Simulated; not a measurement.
# MgH2: properties of a relaxed candidate

The task, for MgH2: see whether it has a gap, which orbitals make up the states near it and how charge is shared, tighten the relaxation and compute its phonons.

Program: an electronic-structure code. Level of theory: DFT PBE, scalar-relativistic, plane waves, PAW. These are calculated values, not measurements.

2 further runs of the same task are left out: 2 set aside as unsound or not needed.

## Step 1: Starting point

It takes space group P6_222 (No. 180, hexagonal). Conventional cell: a = 5.718 Å, b = 5.718 Å, c = 6.282 Å, α = 90.00°, β = 90.00°, γ = 120.00°. Mg (site symmetry 222) is surrounded by 4 H at 1.82 Å. H (site symmetry 2) has 2 Mg at 1.82 Å as nearest neighbours.

Coordinates:

```cif
data_structure
_symmetry_space_group_name_H-M 'P 1'
_symmetry_Int_Tables_number 1
_cell_length_a 5.7177
_cell_length_b 5.7177
_cell_length_c 6.2817
_cell_angle_alpha 90.000
_cell_angle_beta 90.000
_cell_angle_gamma 120.000
_cell_volume 177.85
loop_
_atom_site_label
_atom_site_type_symbol
_atom_site_fract_x
_atom_site_fract_y
_atom_site_fract_z
_atom_site_occupancy
Mg1 Mg 0.00000 0.50000 0.66667 1
Mg2 Mg 0.50000 0.50000 0.33333 1
Mg3 Mg 0.50000 0.00000 0.00000 1
H1 H 0.79023 0.58045 0.50000 1
H2 H 0.20977 0.41955 0.50000 1
H3 H 0.79023 0.20977 0.83333 1
H4 H 0.20977 0.79023 0.83333 1
H5 H 0.41955 0.20977 0.16667 1
H6 H 0.58045 0.79023 0.16667 1
```

The cell was relaxed beforehand at this level, from a generated guess; it needn't be the stable form of this composition. At a tolerance of 0.02 Å it has space group P6_222 (No. 180); it has 19.76 Å³/atom, an uncorrected energy of -0.07 eV/atom over the elements.

## Step 2: Electronic structure at the relaxed geometry

The input, input.yaml:

```yaml
crystal:
  lattice:
    - [5.7177212442, 0.0, 0.0]
    - [-2.8588606221, 4.9516918492, 0.0]
    - [0.0, 0.0, 6.2817394538]
  atoms:
    - { symbol: Mg, position: [0.0, 0.5, 0.6666666667] }
    - { symbol: Mg, position: [0.5, 0.5, 0.3333333333] }
    - { symbol: Mg, position: [0.5, 0.0, 0.0] }
    - { symbol: H, position: [0.7902274114, 0.5804548228, 0.5] }
    - { symbol: H, position: [0.2097725886, 0.4195451772, 0.5] }
    - { symbol: H, position: [0.7902274114, 0.2097725886, 0.8333333333] }
    - { symbol: H, position: [0.2097725886, 0.7902274114, 0.8333333333] }
    - { symbol: H, position: [0.4195451772, 0.2097725886, 0.1666666667] }
    - { symbol: H, position: [0.5804548228, 0.7902274114, 0.1666666667] }
basis:
  ecutwfc: 420
kpoints:
  mp_grid: { grid: [6, 6, 4] }
  band_path:
    path:
      - [[0.0, 0.0, 0.0], [0.5, 0.0, 0.0], [0.33333333, 0.33333333, 0.0], [0.0, 0.0, 0.0], [0.0, 0.0, 0.5], [0.5, 0.0, 0.5], [0.33333333, 0.33333333, 0.5], [0.0, 0.0, 0.5]]
      - [[0.5, 0.0, 0.5], [0.5, 0.0, 0.0]]
      - [[0.33333333, 0.33333333, 0.5], [0.33333333, 0.33333333, 0.0]]
    npoints: 14
hamiltonian:
  xc: pbe
scf:
  occupations: { method: gaussian, width: 0.02 }
  n_extra_bands: 22
output:
  forces: true
  stress: true
  eigenvalues: true
  populations: true
  dos: { projected: true, de: 0.02, nscf_kmesh: { grid: [9, 9, 6] } }
  bader: true
  write_density: true
  write_potential: true
  elf: true
  volumetric_format: npy
```

On the command line:

```
$ dft run input.yaml --threads 1 --pin off --max-ram 2560MiB --backend cpu --events-out ev --progress --plain --runs-dir out
```

Standard output:

```text
Warning: RAYON_NUM_THREADS=1 ignored (pool sized by the plan → 1); use --threads N
scf.n_extra_bands = 22 over 18 filled bands (N_el = 36.0): the run solves 40 bands
Engine: dft, aarch64-unknown-linux-gnu
Pseudopotentials: kind: paw
Pseudopotential: Mg, paw, valence charge 10, recommended cutoff 420 eV (normal), Mg.paw
Pseudopotential: H, paw, valence charge 1, recommended cutoff 420 eV (normal), H.paw
Functional definition: PBE
  parameter kappa = 0.804
  parameter beta = 0.06672455060314922
  exchange = pbe_x(kappa = kappa, mu = beta*pi^2/3)
  correlation = pbe_c(beta = beta)
Crystal: 9 atoms, lattice volume = 177.851 Å³
Basis set: ecut = 420 eV, 3489 PW (Γ), exchange–correlation on 80×80×90 points (8 copies of the dense FFT grid, shifted against one another)
Bands: 40, of which v1, the nominal top of the filled ones, is band 18 counted from 1 (17 counted from 0)
Symmetry: 12 space group operations
Space group: P6222 (ITA 180), of the structure as read, at distance tolerance 5.6e-5 Å
k-points: 21 of 144 (time reversal used)
Non-local potential: Mg, projectors of the file, l = 0: 3, l = 1: 2, l = 2: 1
Non-local potential: H, projectors of the file, l = 0: 2, l = 1: 1
PAW form: soft (Blöchl's): semilocal exchange-correlation on the pseudo side does not see the compensation charge
PAW one-centre angular grid: Mg, 110 points (default); XC on 64 Gauss nodes
PAW one-centre angular grid: H, 110 points (default); XC on 64 Gauss nodes
Initial density: superposition of atomic densities (neutral atoms: chi_scale 0, normalization atom), corrected by the library's trained network
Initial wavefunctions: pseudopotential atomic-orbital guess
Functional: x = pbe(κ = 0.804, μ = 0.2195149727645171), c = pbe(β = 0.06672455060314922)
SCF iter   1: F=—  HF=-5867.251594 eV  |F-HF|=—  |Δ(HF+E_count)|=         —  Δρ=1.65e-3  dr2=5.14e-3  ethr=1.77e-3  ⟨swp⟩=7.1  Hψ=4274  notcnv=0  defer=141
preconditioner: auto → Resta (q_TF=auto, 2.091 Å⁻¹)  ε∞=1.7  [insulator: Δε(μ)=5.208 eV  Ē_g=11.537 eV  σ=0.020 eV  W_gap=1.00  n_scr=22 (ndim 8)  ℏωp=9.6 eV  f_vac=0.276  D(μ)=0.00/eV (n_scr^D=0)  ε∞_Penn≈1.7]
SCF iter   2: F=—  HF=-5867.253592 eV  |F-HF|=—  |Δ(HF+E_count)|=   2.00e-3  Δρ=8.10e-4  dr2=1.42e-3  ethr=1.43e-5  ⟨swp⟩=2.6  Hψ=1378  notcnv=0  defer=332
SCF iter   3: F=—  HF=-5867.255518 eV  |F-HF|=—  |Δ(HF+E_count)|=   1.93e-3  Δρ=2.15e-4  dr2=6.24e-5  ethr=3.95e-6  ⟨swp⟩=2.0  Hψ=764  notcnv=0  defer=332
SCF iter   4: F=—  HF=-5867.255532 eV  |F-HF|=—  |Δ(HF+E_count)|=   1.45e-5  Δρ=6.97e-5  dr2=1.07e-5  ethr=1.73e-7  ⟨swp⟩=2.0  Hψ=877  notcnv=0  defer=332
SCF iter   5: F=—  HF=-5867.255553 eV  |F-HF|=—  |Δ(HF+E_count)|=   2.10e-5  Δρ=1.50e-5  dr2=2.86e-7  ethr=2.97e-8  ⟨swp⟩=3.0  Hψ=886  notcnv=0  defer=332
SCF iter   6: F=-5867.255553 eV  HF=-5867.255553 eV  |F-HF|=1.69e-8  |Δ(HF+E_count)|=   2.63e-8  Δρ=2.38e-6  dr2=9.35e-9  ethr=2.78e-10  ⟨swp⟩=15.9  Hψ=6317  notcnv=0
SCF 1 converged in 6 iterations: F = -5867.255553 eV  dr2 = 9.35e-9
NSCF: frozen V_eff on 129 k-points
NSCF: frozen V_eff on 48 k-points
SCF converged after 6 iterations
Free energy (F): -5867.255553 eV
Harris-Foulkes:  -5867.255553 eV  (|F-HF|=1.69e-8)
Internal energy: -5867.255553 eV  (E = F + TS)
E sigma→0 (E₀):  -5867.255553 eV
Fermi energy:    0.050948 eV
--- Per-component energies (eV) ---
  E_band       = -1253.096746
  E_kinetic    = 307.901001
  E_local      = -6223.540010  (includes V_loc(G=0)·N_el)
  E_nonlocal   = 294.853549
  E_hartree    = 2317.324262
  E_xc         = -140.075213
  E_vxc        = -180.333602  (∫ρ·V_xc dr)
  E_paw        = -879.706613  (= ΣΔE_a)
  E_vpaw       = -86.621566  (= ΣTr[D̂ρ^β])
  E_aug_tail   = -0.007517  (compensation charges beyond the density's cutoff)
  E_ewald      = -1544.005014
  E_smearing   = -0.000000  (= −TS)
  E_closure    = -0.000000  (closes the sum)
  Σ components = -5867.255553   (vs F -5867.255553, Δ=0.00e0)
--- Forces (eV/Å), atoms counted from 1 ---
  atom   1  Mg    -0.00000000     0.00000000     0.00000000
  atom   2  Mg     0.00000000    -0.00000000    -0.00000000
  atom   3  Mg    -0.00000000    -0.00000000    -0.00000000
  atom   4  H      0.00000000    -0.00098726    -0.00000000
  atom   5  H     -0.00000000     0.00098726    -0.00000000
  atom   6  H     -0.00085499     0.00049363     0.00000000
  atom   7  H      0.00085499    -0.00049363     0.00000000
  atom   8  H      0.00085499     0.00049363    -0.00000000
  atom   9  H     -0.00085499    -0.00049363    -0.00000000
  max |Σ_I F_I| component: 2.20e-18 eV/Å
--- Stress (GPa, compression-positive) ---
        0.007377       0.000000       0.000000
        0.000000       0.007377       0.000000
       -0.000000      -0.000000      -0.028918
  P = ⅓ Tr σ = -0.0047 GPa (-0.047 kbar)
--- Band table (eV; the first three rows and the last of 21) ---
  k-point 0: bands = ["-75.3660", "-75.3656", "-75.3656", "-42.1252", "-42.1252", "-42.1220", "-42.1206", "-42.1206", "-42.1204", "-42.1170", "-42.1152", "-42.1152", "-5.8824", "-3.6258", "-3.6258", "-2.7093", "-2.5510", "-2.5510", "3.4890", "3.4890", "4.6874", "4.6874", "4.7382", "5.2241", "5.2421", "5.2421", "5.5803", "6.2061", "6.4279", "7.2931", "7.2931", "8.4950", "8.4950", "12.0761", "12.0761", "12.4995", "12.4995", "13.9883", "13.9883", "14.0911"]
  k-point 1: bands = ["-75.3660", "-75.3658", "-75.3655", "-42.1257", "-42.1245", "-42.1227", "-42.1214", "-42.1196", "-42.1194", "-42.1173", "-42.1166", "-42.1142", "-5.7139", "-4.4886", "-2.8634", "-2.6789", "-2.5682", "-2.5457", "3.1161", "3.3497", "4.3724", "4.5666", "4.5874", "4.8099", "4.9850", "6.0623", "6.2446", "6.6906", "6.9598", "7.2959", "7.5528", "8.7388", "9.1333", "10.5125", "11.6542", "12.3242", "12.4203", "12.5625", "12.5839", "14.1595"]
  k-point 2: bands = ["-75.3659", "-75.3659", "-75.3655", "-42.1258", "-42.1236", "-42.1236", "-42.1217", "-42.1182", "-42.1182", "-42.1181", "-42.1181", "-42.1138", "-5.2277", "-5.2277", "-2.6154", "-2.6154", "-2.5434", "-2.5360", "2.7024", "3.7125", "3.7125", "4.1542", "4.1542", "5.6600", "5.6600", "5.9055", "5.9453", "7.2976", "7.5571", "7.5571", "7.7639", "9.1936", "9.1936", "10.1861", "11.8515", "11.9183", "11.9183", "11.9472", "11.9472", "13.3021"]
  k-point 20: bands = ["-75.3659", "-75.3657", "-75.3657", "-42.1250", "-42.1250", "-42.1230", "-42.1212", "-42.1201", "-42.1201", "-42.1158", "-42.1157", "-42.1157", "-4.8799", "-4.1771", "-4.1771", "-2.9032", "-2.8155", "-2.8155", "2.9645", "3.4292", "3.4292", "4.8476", "4.8586", "4.8586", "6.9476", "6.9476", "7.3320", "7.9979", "7.9979", "8.4004", "8.4004", "8.4236", "9.9059", "9.9059", "10.0242", "11.6000", "11.6000", "12.0750", "12.0750", "12.2859"]
--- Löwdin populations: 9 sites ---
  site symbol       q [e]
     0     Mg      8.5685
     1     Mg      8.5685
     2     Mg      8.5685
     3      H      1.6870
     4      H      1.6870
     5      H      1.6870
     6      H      1.6870
     7      H      1.6870
     8      H      1.6870
  spilling = 0.004783 (of n_electrons = 36.000000)
--- Bader charges: 9 sites ---
  site symbol  charge [e]  shift [e]
     0     Mg      1.6090     0.0021
     1     Mg      1.6090     0.0021
     2     Mg      1.6090     0.0021
     3      H     -0.8045     0.0010
     4      H     -0.8045     0.0010
     5      H     -0.8045     0.0010
     6      H     -0.8045     0.0010
     7      H     -0.8045     0.0010
     8      H     -0.8045     0.0010
  estimated error of the sums over rays = 3.5e-4 e
```

It took 2 min on 1 thread of Arm Neoverse V2, shared host; peak memory 0.67 GiB.

By site:

```csv
atom,Löwdin electrons,Bader charge (e),Bader volume (Å³)
Mg1,8.57,+1.61,7.9
Mg2,8.57,+1.61,7.9
Mg3,8.57,+1.61,7.9
H4,1.69,-0.80,20.0
H5,1.69,-0.80,20.0
H6,1.69,-0.80,20.0
H7,1.69,-0.80,20.0
H8,1.69,-0.80,20.0
H9,1.69,-0.80,20.0
```

The Löwdin counts miss 0.17 of the 36 electrons, which the atomic orbitals do not span, so they are no charges.

bands.tsv at the labelled points (eV, zero at the valence-band top; the bands nearest the gap):

| point | band 15 | band 16 | band 17 | band 18 | band 19 | band 20 | band 21 | band 22 |
| --- | --- | --- | --- | --- | --- | --- | --- | --- |
| Γ | -1.09 | -0.17 | -0.01 | -0.01 | 6.03 | 6.03 | 7.22 | 7.22 |
| M | -0.98 | -0.22 | -0.20 | -0.16 | 5.41 | 5.78 | 6.41 | 6.70 |
| K | -1.26 | -0.21 | -0.12 | -0.12 | 5.17 | 5.82 | 5.82 | 7.58 |
| Γ | -1.09 | -0.17 | -0.01 | -0.01 | 6.03 | 6.03 | 7.22 | 7.22 |
| A | -0.08 | -0.08 | -0.01 | 0.00 | 5.24 | 6.25 | 6.25 | 6.69 |
| L | -1.37 | -0.41 | -0.17 | -0.11 | 5.27 | 5.89 | 5.95 | 7.23 |
| H | -1.64 | -0.37 | -0.28 | -0.28 | 5.50 | 5.96 | 5.96 | 7.38 |
| A | -0.08 | -0.08 | -0.01 | 0.00 | 5.24 | 6.25 | 6.25 | 6.69 |
| L | -1.37 | -0.41 | -0.17 | -0.11 | 5.27 | 5.89 | 5.95 | 7.23 |
| M | -0.98 | -0.22 | -0.20 | -0.16 | 5.41 | 5.78 | 6.41 | 6.70 |
| H | -1.64 | -0.37 | -0.28 | -0.28 | 5.50 | 5.96 | 5.96 | 7.38 |
| K | -1.26 | -0.21 | -0.12 | -0.12 | 5.17 | 5.82 | 5.82 | 7.58 |

Highest filled and lowest empty level along the path:

```
distance (1/Å)  highest filled (eV)  lowest empty (eV)
          0.00                -0.01               6.03
          0.18                -0.04               6.11
          0.36                -0.10               5.79
          0.54                -0.15               5.46
          0.69                -0.16               5.40
          0.79                -0.15               5.33
          0.90                -0.12               5.22
          1.00                -0.12               5.17
          1.21                -0.08               5.40
          1.42                -0.05               5.96
          1.63                -0.02               6.06
          1.80                -0.01               5.95
          1.95                -0.01               5.76
          2.09                -0.01               5.38
          2.23                 0.00               5.24
          2.41                -0.02               5.49
          2.60                -0.07               5.48
          2.78                -0.11               5.29
          2.92                -0.12               5.28
          3.02                -0.16               5.37
          3.13                -0.22               5.47
          3.23                -0.28               5.50
          3.44                -0.17               5.48
          3.65                -0.06               5.64
          3.86                -0.01               5.33
          4.00                -0.11               5.27
          4.15                -0.14               5.42
          4.29                -0.18               5.53
          4.43                -0.16               5.42
          4.54                -0.24               5.51
          4.68                -0.15               5.55
          4.82                -0.11               5.32
          4.97                -0.12               5.17
```

Counts of states by energy window (eV from the valence-band top), total and by projection:

```
from  to  total  Mg 3s  H 1s
  -3  -2   2.48   0.88  1.57
  -2  -1   2.46   0.61  1.83
  -1   0   6.64   0.11  6.39
   0   1   0.14   0.00  0.13
   1   2   0.00   0.00  0.00
   2   3   0.00   0.00  0.00
   3   4   0.00   0.00  0.00
   4   5   0.00   0.00  0.00
   5   6   3.98   0.41  0.09
   6   7   3.81   0.90  0.22
   7   8   3.65   0.74  0.29
   8   9   4.36   0.68  0.29
   9  10   4.14   0.44  0.24
```

Below -3 eV lie 24 or so more states.

Density in a lattice plane of the grid's cell (edges 5.72 and 6.28 Å, at 0.210 of the third edge), which holds H.

Ten even steps from ' ' (0.00 e/Å³) to '@' (1.61 e/Å³):
```
                              ........      
                              ..::==--::..  
                            ..::==@@%%--..  
                              ::==##**--..  
                              ..::::::..    
                                  ....      
                                            
                                            
                                            
                                            
                                            
                                            
                                            
                  ....                      
              ..::::::..                    
              ..==##**--..                  
              ::++@@##--..                  
              ..::==--::..                  
                ........                    
                                            
```
Columns run along the first of these edges and rows up along the second, over one cell in 22 and 20 even steps from the bottom left corner. Atoms in the plane (fractional): H at (0.79, 0.83), H at (0.42, 0.17).

ELF in the same plane.

Values, 12 rows by 10 columns:
```
0.82 0.02 0.01 0.08 0.13 0.05 0.21 0.94 1.00 1.00
0.86 0.04 0.00 0.01 0.02 0.09 0.82 1.00 1.00 1.00
0.35 0.03 0.01 0.00 0.01 0.07 0.78 1.00 1.00 0.98
0.08 0.21 0.24 0.02 0.00 0.02 0.21 0.73 0.83 0.40
0.36 0.88 0.85 0.17 0.01 0.01 0.03 0.08 0.11 0.07
0.87 0.98 0.90 0.20 0.02 0.03 0.04 0.03 0.02 0.13
0.82 0.90 0.43 0.08 0.10 0.09 0.03 0.02 0.01 0.11
0.21 0.23 0.08 0.35 0.81 0.76 0.25 0.02 0.00 0.01
0.01 0.03 0.29 0.96 1.00 0.99 0.85 0.09 0.01 0.00
0.00 0.02 0.76 1.00 1.00 1.00 0.87 0.11 0.02 0.01
0.01 0.01 0.71 1.00 1.00 0.96 0.28 0.05 0.12 0.09
0.19 0.00 0.14 0.83 0.91 0.31 0.04 0.23 0.90 0.87
```
Columns run along the first of these edges and rows up along the second, over one cell in 10 and 12 even steps from the bottom left corner. Atoms in the plane (fractional): H at (0.79, 0.83), H at (0.42, 0.17).

Both are smooth fields of the valence electrons: close to the nuclei they are not physical.

Maxima of ELF outside the ion cores: 1.00 at H.

## Step 3: Relaxing to 0.001 eV/Å, on the response runs' mesh and smearing

Edit input.yaml of step 2 so:

```diff
@@ -19,8 +19,2 @@
   mp_grid: { grid: [6, 6, 4] }
-  band_path:
-    path:
-      - [[0.0, 0.0, 0.0], [0.5, 0.0, 0.0], [0.33333333, 0.33333333, 0.0], [0.0, 0.0, 0.0], [0.0, 0.0, 0.5], [0.5, 0.0, 0.5], [0.33333333, 0.33333333, 0.5], [0.0, 0.0, 0.5]]
-      - [[0.5, 0.0, 0.5], [0.5, 0.0, 0.0]]
-      - [[0.33333333, 0.33333333, 0.5], [0.33333333, 0.33333333, 0.0]]
-    npoints: 14
 hamiltonian:
@@ -28,4 +22,3 @@
 scf:
-  occupations: { method: gaussian, width: 0.02 }
-  n_extra_bands: 22
+  occupations: { method: fixed }
 output:
@@ -34,5 +27,2 @@
   eigenvalues: true
-  populations: true
-  dos: { projected: true, de: 0.02, nscf_kmesh: { grid: [9, 9, 6] } }
-  bader: true
   write_density: true
@@ -41 +31,6 @@
   volumetric_format: npy
+relax:
+  adjacent_minimum: "off"
+  f_tol: 0.001
+  max_steps: 60
+  cell: { stress_tol: 0.01 }
```

On the command line:

```
$ dft run input.yaml --threads 1 --pin off --max-ram 2560MiB --backend cpu --events-out ev --progress --plain --runs-dir out
```

Standard output (excerpt; [...] marks lines left out):

```text
Warning: RAYON_NUM_THREADS=1 ignored (pool sized by the plan → 1); use --threads N
[...]
[... 4 set-up lines as earlier in the session ...]
[...]
Crystal: 9 atoms, lattice volume = 177.851 Å³
Basis set: ecut = 420 eV, 3489 PW (Γ), exchange–correlation on 80×80×90 points (8 copies of the dense FFT grid, shifted against one another)
Bands: 27, of which v1, the nominal top of the filled ones, is band 18 counted from 1 (17 counted from 0)
[... 2 set-up lines as earlier in the session ...]
k-points: 21 of 144 (time reversal used)
[...]
  cell:  # Å, volume = 177.8704 Å³
    - [5.72514733747632, 3.230937613871507e-33, 1.5828330734623036e-33]
    - [-2.86257366873816, 4.958123034663334, -1.201613980764467e-34]
    - [1.70311482073325e-33, -4.257787051833125e-34, 6.266133103281831]
  atoms:
    - { symbol: Mg, position: [-2.7755575615628914e-17, 0.49999999999999994, 0.6666666666666666] }
    - { symbol: Mg, position: [0.5, 0.49999999999999994, 0.33333333333333326] }
    - { symbol: Mg, position: [0.5, 2.6101776685080803e-34, 1.1612165257752028e-33] }
    - { symbol: H, position: [0.7901016286495406, 0.5802032572990813, 0.5] }
    - { symbol: H, position: [0.2098983713504593, 0.4197967427009186, 0.5] }
    - { symbol: H, position: [0.7901016286495406, 0.2098983713504593, 0.8333333333333335] }
    - { symbol: H, position: [0.20989837135045933, 0.7901016286495406, 0.8333333333333335] }
    - { symbol: H, position: [0.4197967427009186, 0.2098983713504593, 0.16666666666666663] }
    - { symbol: H, position: [0.5802032572990813, 0.7901016286495406, 0.16666666666666663] }
```

Run time: 32 s. Hardware: 1 thread of Arm Neoverse V2, shared host; peak memory 0.37 GiB.

The steps of the relaxation:

| step | energy from step 1 (eV/cell) | largest force component (eV/Å) | pressure (GPa) | volume (Å³) |
| --- | --- | --- | --- | --- |
| 1 | 0.0000 | 0.0010 | 0.00 | 177.85 |
| 2 | 0.0000 | 0.0000 | 0.00 | 177.85 |
| 3 | -0.0001 | 0.0012 | 0.00 | 177.78 |
| 4 | 0.0000 | 0.0005 | 0.00 | 177.87 |
| 5 | 0.0000 | 0.0005 | 0.00 | 177.87 |

Step 1 is the start. Step 5 repeats the geometry before it on a plane-wave basis chosen anew for that cell, so its energy need not be comparable with the rows above.

|  | before | after | change |
| --- | --- | --- | --- |
| a (Å) | 5.718 | 5.725 | +0.1 % |
| b (Å) | 5.718 | 5.725 | +0.1 % |
| c (Å) | 6.282 | 6.266 | -0.2 % |
| volume (Å³/atom) | 19.76 | 19.76 | 0.0 % |
| shortest distance (Å) | 1.816 | 1.816 | 0.0 % |
| space group (0.01 Å) | P6_222 | P6_222 | same |

The run keeps the 12 symmetry operations of the start, so it could not have lowered the symmetry.

Density in a lattice plane of the grid's cell (edges 5.73 and 6.27 Å, at 0.210 of the third edge), which holds H.

Ten even steps from ' ' (0.00 e/Å³) to '@' (1.61 e/Å³):
```
                              ........      
                              ..::==--::..  
                            ..::==@@%%--..  
                              ::==##**--..  
                              ..::::::..    
                                  ....      
                                            
                                            
                                            
                                            
                                            
                                            
                                            
                  ....                      
              ..::::::..                    
              ..==##**--..                  
              ::++@@##--..                  
              ..::==--::..                  
                ........                    
                                            
```
Columns run along the first of these edges and rows up along the second, over one cell in 22 and 20 even steps from the bottom left corner. Atoms in the plane (fractional): H at (0.79, 0.83), H at (0.42, 0.17).

ELF in the same plane.

Values, 12 rows by 10 columns:
```
0.82 0.02 0.01 0.08 0.13 0.05 0.21 0.94 1.00 1.00
0.86 0.04 0.00 0.01 0.02 0.09 0.81 1.00 1.00 1.00
0.35 0.03 0.01 0.00 0.01 0.07 0.78 1.00 1.00 0.98
0.08 0.21 0.24 0.02 0.00 0.02 0.21 0.74 0.84 0.40
0.36 0.88 0.84 0.17 0.01 0.01 0.03 0.08 0.11 0.07
0.87 0.98 0.89 0.19 0.02 0.03 0.04 0.03 0.02 0.13
0.82 0.90 0.43 0.08 0.10 0.09 0.03 0.02 0.01 0.11
0.21 0.23 0.08 0.35 0.82 0.77 0.25 0.02 0.00 0.01
0.01 0.03 0.28 0.96 1.00 0.99 0.85 0.09 0.01 0.00
0.00 0.02 0.76 1.00 1.00 1.00 0.87 0.11 0.02 0.01
0.01 0.01 0.71 1.00 1.00 0.96 0.28 0.05 0.13 0.10
0.19 0.00 0.14 0.84 0.91 0.32 0.04 0.23 0.90 0.87
```
Columns run along the first of these edges and rows up along the second, over one cell in 10 and 12 even steps from the bottom left corner. Atoms in the plane (fractional): H at (0.79, 0.83), H at (0.42, 0.17).

Both are smooth fields of the valence electrons: close to the nuclei they are not physical.

The highest ELF values outside the cores: 1.00 at H.

[end of part 1 of 2]
